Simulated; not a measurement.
Molecular dynamics of Li2O

The input (input.yaml):

```yaml
accuracy: low
crystal:
  lattice:
    - [0.0, 4.6662, 4.6662]
    - [4.6662, 0.0, 4.6662]
    - [4.6662, 4.6662, 0.0]
  atoms:
    - { symbol: Li, position: [0.02213146, 0.10474668, 0.19002369] }
    - { symbol: Li, position: [0.37957007, 0.38351369, 0.36515322] }
    - { symbol: O, position: [0.01934065, -0.00428449, -0.02987916] }
    - { symbol: Li, position: [0.16000788, 0.10208908, 0.60527635] }
    - { symbol: Li, position: [0.36270928, 0.33105568, 0.92125695] }
    - { symbol: O, position: [-0.0168947, 0.02956651, 0.48313367] }
    - { symbol: Li, position: [0.11579941, 0.61307604, 0.13225929] }
    - { symbol: Li, position: [0.41392958, 0.90186174, 0.35504071] }
    - { symbol: O, position: [0.00903787, 0.49993289, -0.01662856] }
    - { symbol: Li, position: [0.18367906, 0.63407566, 0.59381884] }
    - { symbol: Li, position: [0.35925348, 0.86914292, 0.8975388] }
    - { symbol: O, position: [-0.01004082, 0.51925992, 0.49077496] }
    - { symbol: Li, position: [0.64767326, 0.15009552, 0.07584955] }
    - { symbol: Li, position: [0.8538567, 0.39611771, 0.43041383] }
    - { symbol: O, position: [0.49841592, -0.01433105, -0.00658159] }
    - { symbol: Li, position: [0.62376691, 0.13491422, 0.63303586] }
    - { symbol: Li, position: [0.90185433, 0.38598707, 0.84394183] }
    - { symbol: O, position: [0.52077791, -0.02249564, 0.56217971] }
    - { symbol: Li, position: [0.62835025, 0.64095759, 0.12321966] }
    - { symbol: Li, position: [0.83698171, 0.82219688, 0.44661532] }
    - { symbol: O, position: [0.51429659, 0.48615652, -0.02439012] }
    - { symbol: Li, position: [0.5631955, 0.60736256, 0.65571767] }
    - { symbol: Li, position: [0.85022441, 0.88159119, 0.87249041] }
    - { symbol: O, position: [0.50715022, 0.52407379, 0.47994571] }
basis:
  ecutwfc: 420.0
kpoints:
  mp_grid: { grid: [2, 2, 2] }
hamiltonian:
  xc: lda
scf:
  occupations: { method: fermi_dirac, width: 0.05 }
  lower_state_search: "off"
md:
  timestep: 1
  n_steps: 400
  ensemble: nvt_langevin
  temperature: 1560.0
  initial_velocities: maxwell_boltzmann
  seed: 24453
  friction: 0.02
```

Command:

```bash
$ dft run input.yaml --threads 1 --pin off --max-ram 3072MiB --backend cpu --events-out ev --progress --plain --runs-dir out
```

It goes on from the last frame of an earlier run, with new velocities.

Output, in part (step lines):

```
md step     0: t =     0.00 fs  T =  1495.0 K  F+E_penalty+E_count = -7691.84165897 eV  E_kin = 4.637849 eV  (7 SCF iters)
md step     1: t =     1.00 fs  T =  1598.0 K  F+E_penalty+E_count = -7691.74702755 eV  E_kin = 4.957260 eV  (7 SCF iters)
md step     2: t =     2.00 fs  T =  1445.7 K  F+E_penalty+E_count = -7691.63189918 eV  E_kin = 4.484845 eV  (7 SCF iters)
md step     3: t =     3.00 fs  T =  1521.9 K  F+E_penalty+E_count = -7691.50583970 eV  E_kin = 4.721356 eV  (6 SCF iters)
md step     4: t =     4.00 fs  T =  1504.4 K  F+E_penalty+E_count = -7691.38529858 eV  E_kin = 4.666883 eV  (7 SCF iters)
md step     5: t =     5.00 fs  T =  1451.8 K  F+E_penalty+E_count = -7691.28830190 eV  E_kin = 4.503962 eV  (5 SCF iters)
md step     6: t =     6.00 fs  T =  1264.0 K  F+E_penalty+E_count = -7691.20079068 eV  E_kin = 3.921322 eV  (5 SCF iters)
md step     7: t =     7.00 fs  T =  1373.0 K  F+E_penalty+E_count = -7691.11304921 eV  E_kin = 4.259344 eV  (5 SCF iters)
[... lines left out ...]
md step   400: t =   400.00 fs  T =  1815.5 K  F+E_penalty+E_count = -7688.93298990 eV  E_kin = 5.631963 eV  (7 SCF iters)
```

The steps, from the saved trajectory:

| time (fs) | T (K) | potential energy less start (eV) |
| --- | --- | --- |
| 0.0 | 1495 | 0.000 |
| 13.0 | 1319 | 1.130 |
| 26.0 | 1389 | 1.420 |
| 39.0 | 1069 | 2.585 |
| 52.0 | 1265 | 2.196 |
| 65.0 | 1827 | 0.959 |
| 78.0 | 1250 | 1.637 |
| 91.0 | 1335 | 2.652 |
| 104.0 | 1911 | 1.452 |
| 117.0 | 1851 | 1.877 |
| 130.0 | 1813 | 1.335 |
| 143.0 | 1162 | 3.167 |
| 156.0 | 1600 | 4.367 |
| 169.0 | 1815 | 3.025 |
| 182.0 | 1852 | 3.768 |
| 195.0 | 2073 | 3.241 |
| 208.0 | 1338 | 4.459 |
| 221.0 | 1136 | 4.660 |
| 234.0 | 1740 | 2.944 |
| 247.0 | 1802 | 3.769 |
| 260.0 | 1309 | 4.006 |
| 273.0 | 1208 | 4.080 |
| 286.0 | 1670 | 2.555 |
| 299.0 | 1236 | 3.926 |
| 312.0 | 1425 | 4.292 |
| 325.0 | 1355 | 3.381 |
| 338.0 | 1340 | 2.843 |
| 351.0 | 962 | 3.872 |
| 364.0 | 1077 | 3.304 |
| 377.0 | 1646 | 2.705 |
| 390.0 | 1605 | 3.785 |

The run went to its last step. A run of 0.4 ps of so small a system gives no equilibrium averages. Limits of this set-up: coarse k mesh, low accuracy level.

Mean squared displacements from the first frame to the last, about the centre of mass: Li 2.08 Å², O 0.26 Å².

Last frame:

```xyz
24
Lattice="0.0000 4.6662 4.6662 4.6662 0.0000 4.6662 4.6662 4.6662 0.0000" Properties=species:S:1:pos:R:3
Li -1.324 1.031 3.230
Li 3.144 3.637 3.093
O -0.695 0.323 -0.510
Li 3.187 3.827 0.857
Li 5.764 6.856 2.622
O 2.176 2.785 -0.655
Li 3.198 1.671 3.090
Li 5.581 3.829 5.438
O 1.908 0.493 1.679
Li 5.791 4.468 3.144
Li 7.712 6.191 5.342
O 4.155 2.499 1.791
Li 0.852 4.533 3.575
Li 2.980 6.372 5.229
O -0.326 2.283 2.022
Li 0.677 6.596 3.059
Li 5.499 7.794 5.098
O 2.010 4.709 2.153
Li 2.979 3.762 5.337
Li 5.269 6.184 10.101
O 2.272 2.781 4.171
Li 4.314 5.365 6.137
Li 7.999 8.049 7.615
O 4.424 4.527 4.427
```

The run took 25 min on 1 thread of Arm Neoverse V1, with other jobs on the host, peak memory 0.49 GiB.
